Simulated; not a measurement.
**Sb: stress in a strained cell**

Sb is deformed so: equal xx and yy strain of -2 %. What stress and forces result, by LAPW, PAW and all-electron datasets made for the crystal?

Program: an electronic-structure code. Level of theory: DFT PBEsol, scalar-relativistic. These are calculated values, not measurements.

## 1. The structure to begin with

The structure is tetragonal, space group I4/mmm (No. 139). Conventional cell: a = 3.010 Å, b = 3.010 Å, c = 4.960 Å, α = 90.00°, β = 90.00°, γ = 90.00°. Around Sb (site symmetry 4/mmm) lie 12 Sb at 3.01 to 3.27 Å.

Coordinates:

```xyz
1
Lattice="-1.5050 1.5050 2.4800 1.5050 -1.5050 2.4800 1.5050 1.5050 -2.4800" Properties=species:S:1:pos:R:3 pbc="T T T"
Sb    0.0000    0.0000    0.0000
```

## 2. The deformed structure

Space group I4/mmm before, I4/mmm after.

## 3. LAPW, all electrons

input.yaml

```yaml
crystal:
  lattice:
    - [-1.4749, 1.4749, 2.48]
    - [1.4749, -1.4749, 2.48]
    - [1.4749, 1.4749, -2.48]
  atoms:
    - { symbol: Sb, position: [0.0, 0.0, 0.0] }
kpoints:
  mp_grid: { grid: [19, 19, 19] }
  band_path:
    path:
      - [0.0, 0.0, 0.0]
      - [0.0, 0.0, 0.5]
      - [0.25, 0.25, 0.25]
      - [0.0, 0.5, 0.0]
      - [0.0, 0.0, 0.0]
      - [0.5, 0.5, -0.5]
      - [0.3384222981, 0.6615777019, -0.3384222981]
      - [-0.3384222981, 0.3384222981, 0.3384222981]
      - [0.0, 0.0, 0.0]
    npoints: 5
scf:
  occupations: { method: fermi_dirac, width: 0.05 }
hamiltonian:
  xc: pbesol
  pseudopotentials: { kind: all_electron, lapw: { basis_error: 0.00025 } }
output:
  forces: true
  stress: true
  eigenvalues: true
```

Launch:

```
dft run input.yaml --threads 1 --pin off --max-ram 3072MiB --backend cpu --events-out ev --progress --plain --runs-dir out
```

Standard output, cut to the lines that bear on the results:

```text
LAPW: plane waves up to 8.232 Å⁻¹, error target 2.5e-4 eV per atom; small_component_spin mean_spin; Sb in spheres of 1.475 Å, 23 of its electrons in bands, Dirac shells []
[...]
Pseudopotentials: kind: all_electron
Pseudopotential: Sb, LAPW, valence charge 23, Koelling and Harmon's equation, gaussian nucleus
Functional definition: PBEsol
[...]
Crystal: 1 atoms, lattice volume = 21.579 Å³
Basis set: ecut = 258.16808849028973 eV, 203 PW (Γ), FFT grids on a1+a3, a2+a3, a3, exchange–correlation at level 2
Bands: 16, of which v1, the nominal top of the filled ones, is band 12 counted from 1 (11 counted from 0)
Symmetry: 16 space group operations
Space group: I4/mmm (ITA 139), of the structure as read, at distance tolerance 2.8e-5 Å
k-points: 550 of 6859
[...]
SCF iter   1: F=—  HF=-176291.310114 eV  |F-HF|=—  |Δ(HF+E_count)|=         —  Δρ=7.88e-3  dr2=8.48e-3  ethr=3.68e-5  ⟨swp⟩=3.5  Hψ=63307  notcnv=0
[...]
SCF iter   7: F=-176291.298976 eV  HF=-176291.298976 eV  |F-HF|=1.40e-9  |Δ(HF+E_count)|=   4.54e-9  Δρ=8.41e-6  dr2=2.06e-8  ethr=1.42e-9  ⟨swp⟩=2.0  Hψ=24549  notcnv=0
[...]
NSCF: frozen V_eff on 41 k-points
SCF converged after 7 iterations
Free energy (F): -176291.298976 eV
[...]
E sigma→0 (E₀):  -176291.296533 eV
Entropy (-TS):   -0.004886 eV (-4.886 meV/atom)
Fermi energy:    19.205452 eV
[...]
--- Forces (eV/Å), atoms counted from 1 ---
  atom   1  Sb    -0.00000000     0.00000000     0.00000000
[...]
--- Stress (GPa, compression-positive) ---
       22.321667       0.000000       0.000000
        0.000000      22.321667       0.000000
        0.000000       0.000000      18.769381
  P = ⅓ Tr σ = 21.1376 GPa (211.376 kbar)
--- Band table (eV; the first three rows and the last of 550) ---
  k-point 0: bands = ["-125.1888", "-78.2277", "-78.2161", "-78.2161", "-10.3538", "-10.2281", "-10.1860", "-10.1860", "-10.0917", "4.2495", "25.8657", "26.2646", "26.2646", "29.5768", "30.3309", "30.9614"]
[...]
```

Wall time 55 s (1 thread of Arm Neoverse V2, shared host); peak memory 0.71 GiB.

This run gives: pressure 21.14 GPa; no gap.

## 4. Frozen-core PAW

input.yaml

```yaml
crystal:
  lattice:
    - [-1.4749, 1.4749, 2.48]
    - [1.4749, -1.4749, 2.48]
    - [1.4749, 1.4749, -2.48]
  atoms:
    - { symbol: Sb, position: [0.0, 0.0, 0.0] }
kpoints:
  mp_grid: { grid: [19, 19, 19] }
scf:
  occupations: { method: fermi_dirac, width: 0.05 }
hamiltonian:
  xc: pbesol
  pseudopotentials: { kind: paw }
output:
  forces: true
  stress: true
  eigenvalues: true
  efg: { contact_densities: true }
  write_density: true
  write_potential: true
  elf: true
  volumetric_format: npy
```

Launch:

```
dft run input.yaml --threads 1 --pin off --max-ram 3072MiB --backend cpu --events-out ev --progress --plain --runs-dir out
```

Standard output:

```text
Sb: output.efg is read without spin–orbit coupling, which moves field gradients at and beside such atoms by some per cent and up to a factor of two; PAW files take it under magnetization.noncollinear and magnetization.spin_orbit
Engine: dft
Pseudopotentials: kind: paw
Pseudopotential: Sb, paw, valence charge 15, recommended cutoff 420 eV (normal)
Functional definition: PBEsol
  exchange = pbesol_x
  correlation = pbesol_c
Crystal: 1 atoms, lattice volume = 21.579 Å³
Basis set: ecut = 420 eV, 413 PW (Γ), exchange–correlation on 48×48×48 points (8 copies of the dense FFT grid, shifted against one another)
Bands: 12, of which v1, the nominal top of the filled ones, is band 8 counted from 1 (7 counted from 0)
Symmetry: 16 space group operations
Space group: I4/mmm (ITA 139), of the structure as read, at distance tolerance 2.8e-5 Å
k-points: 550 of 6859
Non-local potential: Sb, projectors of the file, l = 0: 2, l = 1: 2, l = 2: 2, l = 3: 2
PAW form: soft (Blöchl's): semilocal exchange-correlation on the pseudo side does not see the compensation charge
PAW frozen core: Sb, regenerated for the run's functional, and the local potential with it (the file was generated under x = pbe(κ = 0.804, μ = 0.2195149727645171), c = pbe(β = 0.06672455060314922))
PAW one-centre angular grid: Sb, 590 points (default); XC on 64 Gauss nodes
Initial density: superposition of atomic densities (neutral atoms: chi_scale 0, normalization atom), corrected by the library's trained network
Initial wavefunctions: pseudopotential atomic-orbital guess
Functional: x = pbesol(κ = 0.804, μ = 0.12345679012345678), c = pbesol(β = 0.046)
SCF iter   1: F=—  HF=-6407.572767 eV  |F-HF|=—  |Δ(HF+E_count)|=         —  Δρ=3.60e-3  dr2=1.38e-3  ethr=1.77e-3  ⟨swp⟩=5.1  Hψ=38791  notcnv=0
preconditioner: auto → Kerker (q_TF=auto, 2.568 Å⁻¹)  [metal: Δε(μ)=0.006 eV  Ē_g=29.574 eV  σ=0.050 eV  W_gap=0.03  n_scr=10 (ndim 8)  ℏωp=31.0 eV  f_vac=0.000  D(μ)=0.60/eV (n_scr^D=0)]
SCF iter   2: F=—  HF=-6407.572026 eV  |F-HF|=—  |Δ(HF+E_count)|=   7.41e-4  Δρ=2.14e-3  dr2=5.48e-4  ethr=9.18e-6  ⟨swp⟩=1.7  Hψ=11423  notcnv=0
SCF iter   3: F=—  HF=-6407.571881 eV  |F-HF|=—  |Δ(HF+E_count)|=   1.45e-4  Δρ=4.64e-4  dr2=2.65e-5  ethr=3.65e-6  ⟨swp⟩=2.0  Hψ=10505  notcnv=0
SCF iter   4: F=—  HF=-6407.571865 eV  |F-HF|=—  |Δ(HF+E_count)|=   1.61e-5  Δρ=1.89e-4  dr2=6.76e-6  ethr=1.77e-7  ⟨swp⟩=2.0  Hψ=10537  notcnv=0
SCF iter   5: F=—  HF=-6407.571862 eV  |F-HF|=—  |Δ(HF+E_count)|=   3.13e-6  Δρ=9.20e-5  dr2=1.52e-6  ethr=4.50e-8  ⟨swp⟩=2.0  Hψ=10531  notcnv=0
SCF iter   6: F=—  HF=-6407.571861 eV  |F-HF|=—  |Δ(HF+E_count)|=   7.13e-7  Δρ=2.86e-5  dr2=1.42e-7  ethr=1.01e-8  ⟨swp⟩=2.3  Hψ=10682  notcnv=0
SCF iter   7: F=-6407.571861 eV  HF=-6407.571861 eV  |F-HF|=1.08e-8  |Δ(HF+E_count)|=   8.25e-8  Δρ=7.10e-6  dr2=8.76e-9  ethr=6.67e-10  ⟨swp⟩=9.4  Hψ=41637  notcnv=0
SCF 1 converged in 7 iterations: F = -6407.571861 eV  dr2 = 8.76e-9
SCF converged after 7 iterations
Free energy (F): -6407.571861 eV
Harris-Foulkes:  -6407.571861 eV  (|F-HF|=1.08e-8)
Internal energy: -6407.566976 eV  (E = F + TS)
E sigma→0 (E₀):  -6407.569419 eV
Entropy (-TS):   -0.004885 eV (-4.885 meV/atom)
Fermi energy:    15.514191 eV
--- Per-component energies (eV) ---
  E_band       = -91.212226
  E_kinetic    = 211.578933
  E_local      = -1257.608969  (includes V_loc(G=0)·N_el)
  E_nonlocal   = 364.470687
  E_hartree    = 591.763261
  E_xc         = -139.770438
  E_vxc        = -99.596012  (∫ρ·V_xc dr)
  E_paw        = -4499.496680  (= ΣΔE_a)
  E_vpaw       = -493.587969  (= ΣTr[D̂ρ^β])
  E_aug_tail   = -0.000002  (compensation charges beyond the density's cutoff)
  E_ewald      = -1678.835626
  E_core_change = 0.331857  (= ΣΔE_core)
  E_smearing   = -0.004885  (= −TS)
  E_closure    = -0.000000  (closes the sum)
  Σ components = -6407.571861   (vs F -6407.571861, Δ=0.00e0)
--- Forces (eV/Å), atoms counted from 1 ---
  atom   1  Sb    -0.00000000     0.00000000     0.00000000
  max |Σ_I F_I| component: 9.86e-32 eV/Å
--- Stress (GPa, compression-positive) ---
       22.305517       0.000000       0.000000
        0.000000      22.305517       0.000000
       -0.000000      -0.000000      18.758514
  P = ⅓ Tr σ = 21.1232 GPa (211.232 kbar)
--- PAW observables at the nuclei: V_zz in 10²¹ V/m², potentials from the cell's mean, atoms counted from 1 ---
  atom   1  Sb V_zz =    +3.835805   η = 0.0000   by run symmetry: allowed
            electrostatic potential = -8416.224725 V   contact ρ = 1348208.847031 e/Å³
--- Band table (eV; the first three rows and the last of 550) ---
  k-point 0: bands = ["-14.0373", "-13.9131", "-13.8707", "-13.8707", "-13.7753", "0.5555", "22.1778", "22.5782", "22.5782", "25.8927", "26.6168", "27.2771"]
  k-point 1: bands = ["-14.0274", "-13.9094", "-13.8739", "-13.8687", "-13.7791", "0.6561", "21.8510", "21.8974", "22.2069", "25.1340", "26.7874", "27.4112"]
  k-point 2: bands = ["-13.9988", "-13.8989", "-13.8832", "-13.8629", "-13.7900", "0.9579", "20.5817", "21.0265", "21.3139", "23.9964", "26.6972", "28.9904"]
  k-point 549: bands = ["-14.0821", "-13.9530", "-13.7514", "-13.7485", "-13.7459", "5.9821", "8.4037", "17.0754", "17.8032", "21.8343", "22.7369", "37.5255"]
```

Wall time 12 s (1 thread of Arm Neoverse V2, shared host); peak memory 0.43 GiB.

In short: pressure 21.12 GPa; no gap; Vzz Sb 3.84 (η = 0.00) (10²¹ V/m²).

The fields are shown in the conventional cell of this run's space group, carried over from its grid by interpolation.

Density in a lattice plane of the grid's cell (edges 2.95 and 4.96 Å, at 0.000 of the third edge), which holds Sb.

Values in e/Å³, 12 rows by 8 columns:
```
 8.82  4.24  0.93  0.36  0.26  0.36  0.94  4.24
 1.09  0.77  0.41  0.23  0.18  0.23  0.41  0.77
 0.29  0.26  0.20  0.16  0.15  0.16  0.20  0.26
 0.13  0.14  0.15  0.17  0.18  0.17  0.15  0.14
 0.10  0.11  0.16  0.23  0.26  0.23  0.16  0.11
 0.09  0.11  0.18  0.26  0.30  0.26  0.18  0.11
 0.10  0.11  0.16  0.23  0.26  0.23  0.16  0.11
 0.13  0.14  0.15  0.17  0.18  0.17  0.15  0.14
 0.29  0.26  0.20  0.16  0.15  0.16  0.20  0.26
 1.09  0.77  0.41  0.23  0.18  0.23  0.41  0.77
 8.82  4.24  0.94  0.36  0.26  0.36  0.93  4.24
23.08 10.37  1.52  0.45  0.30  0.45  1.52 10.37
```
Columns run along the first of these edges and rows up along the second, over one cell in 8 and 12 even steps from the bottom left corner. Atoms in the plane (fractional): Sb at (0.00, 0.00).

ELF in the same plane.

Values, 12 rows by 8 columns:
```
0.03 0.11 0.34 0.42 0.43 0.42 0.34 0.10
0.32 0.36 0.39 0.37 0.28 0.37 0.39 0.36
0.41 0.39 0.34 0.24 0.20 0.24 0.34 0.39
0.22 0.22 0.23 0.26 0.28 0.26 0.23 0.22
0.12 0.16 0.27 0.38 0.43 0.38 0.27 0.16
0.10 0.16 0.30 0.44 0.48 0.44 0.30 0.16
0.12 0.16 0.27 0.38 0.43 0.38 0.27 0.16
0.22 0.22 0.23 0.26 0.28 0.26 0.23 0.22
0.41 0.39 0.34 0.24 0.20 0.24 0.34 0.39
0.32 0.36 0.39 0.37 0.28 0.37 0.39 0.36
0.03 0.10 0.34 0.42 0.43 0.42 0.34 0.11
0.00 0.01 0.28 0.41 0.48 0.41 0.28 0.01
```
Columns run along the first of these edges and rows up along the second, over one cell in 8 and 12 even steps from the bottom left corner. Atoms in the plane (fractional): Sb at (0.00, 0.00).

Both are smooth fields of the valence electrons: close to the nuclei they are not physical.

Maxima of ELF outside the ion cores: 0.48 on the Sb–Sb line, 1.5 Å from Sb.

## 5. All-electron PAW on datasets made for the crystal

Edit input.yaml of step 4 so:

```diff
@@ -13,3 +13,3 @@
   xc: pbesol
-  pseudopotentials: { kind: paw }
+  pseudopotentials: { kind: all_electron, datasets: crystal }
 output:
@@ -19,5 +19 @@
   efg: { contact_densities: true }
-  write_density: true
-  write_potential: true
-  elf: true
-  volumetric_format: npy
```

Launch:

```
dft run input.yaml --threads 1 --pin off --max-ram 3072MiB --backend cpu --events-out ev --progress --plain --runs-dir out
```

Standard output, cut to the lines that bear on the results:

```text
[...]
Sb: output.efg is read without spin–orbit coupling, which moves field gradients at and beside such atoms by some per cent and up to a factor of two; PAW files take it under magnetization.noncollinear and magnetization.spin_orbit
[...]
Pseudopotentials: kind: all_electron
Pseudopotential: Sb, paw, valence charge 15, recommended cutoff 200 eV (normal), Koelling and Harmon's equation, gaussian nucleus
Functional definition: PBEsol
[...]
Crystal: 1 atoms, lattice volume = 21.579 Å³
Basis set: ecut = 200 eV, 145 PW (Γ), exchange–correlation on 30×30×30 points (8 copies of the dense FFT grid, shifted against one another)
Bands: 7, of which v1, the nominal top of the filled ones, is band 3 counted from 1 (2 counted from 0)
Symmetry: 16 space group operations
Space group: I4/mmm (ITA 139), of the structure as read, at distance tolerance 2.8e-5 Å
k-points: 550 of 6859
[...]
Fermi energy:    19.205450 eV
[...]
  The terms above E_closure are by the made datasets' own strengths, without shells solved beside the bands.
--- Forces (eV/Å), atoms counted from 1 ---
  atom   1  Sb     0.00000000     0.00000000     0.00000000
[...]
--- Stress (GPa, compression-positive) ---
       22.321448       0.000000       0.000000
        0.000000      22.321448      -0.000000
       -0.000000       0.000000      18.769174
  P = ⅓ Tr σ = 21.1374 GPa (211.374 kbar)
  It holds what live shells' own plane waves past their cutoff add
--- PAW observables at the nuclei: V_zz in 10²¹ V/m², potentials from the cell's mean, atoms counted from 1 ---
  atom   1  Sb V_zz =    +3.976067   η = 0.0000   by run symmetry: allowed
            electrostatic potential = -8414.203898 V   contact ρ = 1348080.426389 e/Å³
--- Band table (eV; the first three rows and the last of 550) ---
  k-point 0: bands = ["4.2495", "25.8658", "26.2646", "26.2646", "29.5768"]
[...]
```

Run time: 12 s. Hardware: 1 thread of Arm Neoverse V2, shared host; peak memory 0.43 GiB.

Read from it: pressure 21.14 GPa; no gap; Vzz Sb 3.98 (η = 0.00) (10²¹ V/m²).

## 6. Side by side

Stress (GPa, compression positive):

| method | xx | yy | zz | yz | xz | xy |
| --- | --- | --- | --- | --- | --- | --- |
| LAPW | 22.32 | 22.32 | 18.77 | 0.00 | 0.00 | 0.00 |
| PAW | 22.31 | 22.31 | 18.76 | 0.00 | 0.00 | 0.00 |
| crystal datasets | 22.32 | 22.32 | 18.77 | 0.00 | 0.00 | 0.00 |

```
          method  pressure (GPa)  Vzz Sb (10²¹ V/m²)  SCF cycles, all passes
            LAPW           21.14                   –                       7
             PAW           21.12                3.84                       7
crystal datasets           21.14                3.98                       6
```

## 7. What came out

| quantity | value |
| --- | --- |
| pressure | LAPW 21.14, PAW 21.12, crystal datasets 21.14 GPa |
| largest shear or deviatoric stress (LAPW) | 2.37 GPa |

In words: The largest part of the stress beyond the pressure is 2.37 GPa in size, in the zz component. No run of the undeformed cell stands beside it, so the pressure holds what the given cell had before the change. PAW: stress within 0.02 GPa of LAPW. Crystal datasets: stress within 0.01 GPa of LAPW. Spin-orbit coupling is left out, though the cell holds Sb; in elements this heavy it can shift bands and gaps by tenths of an eV.
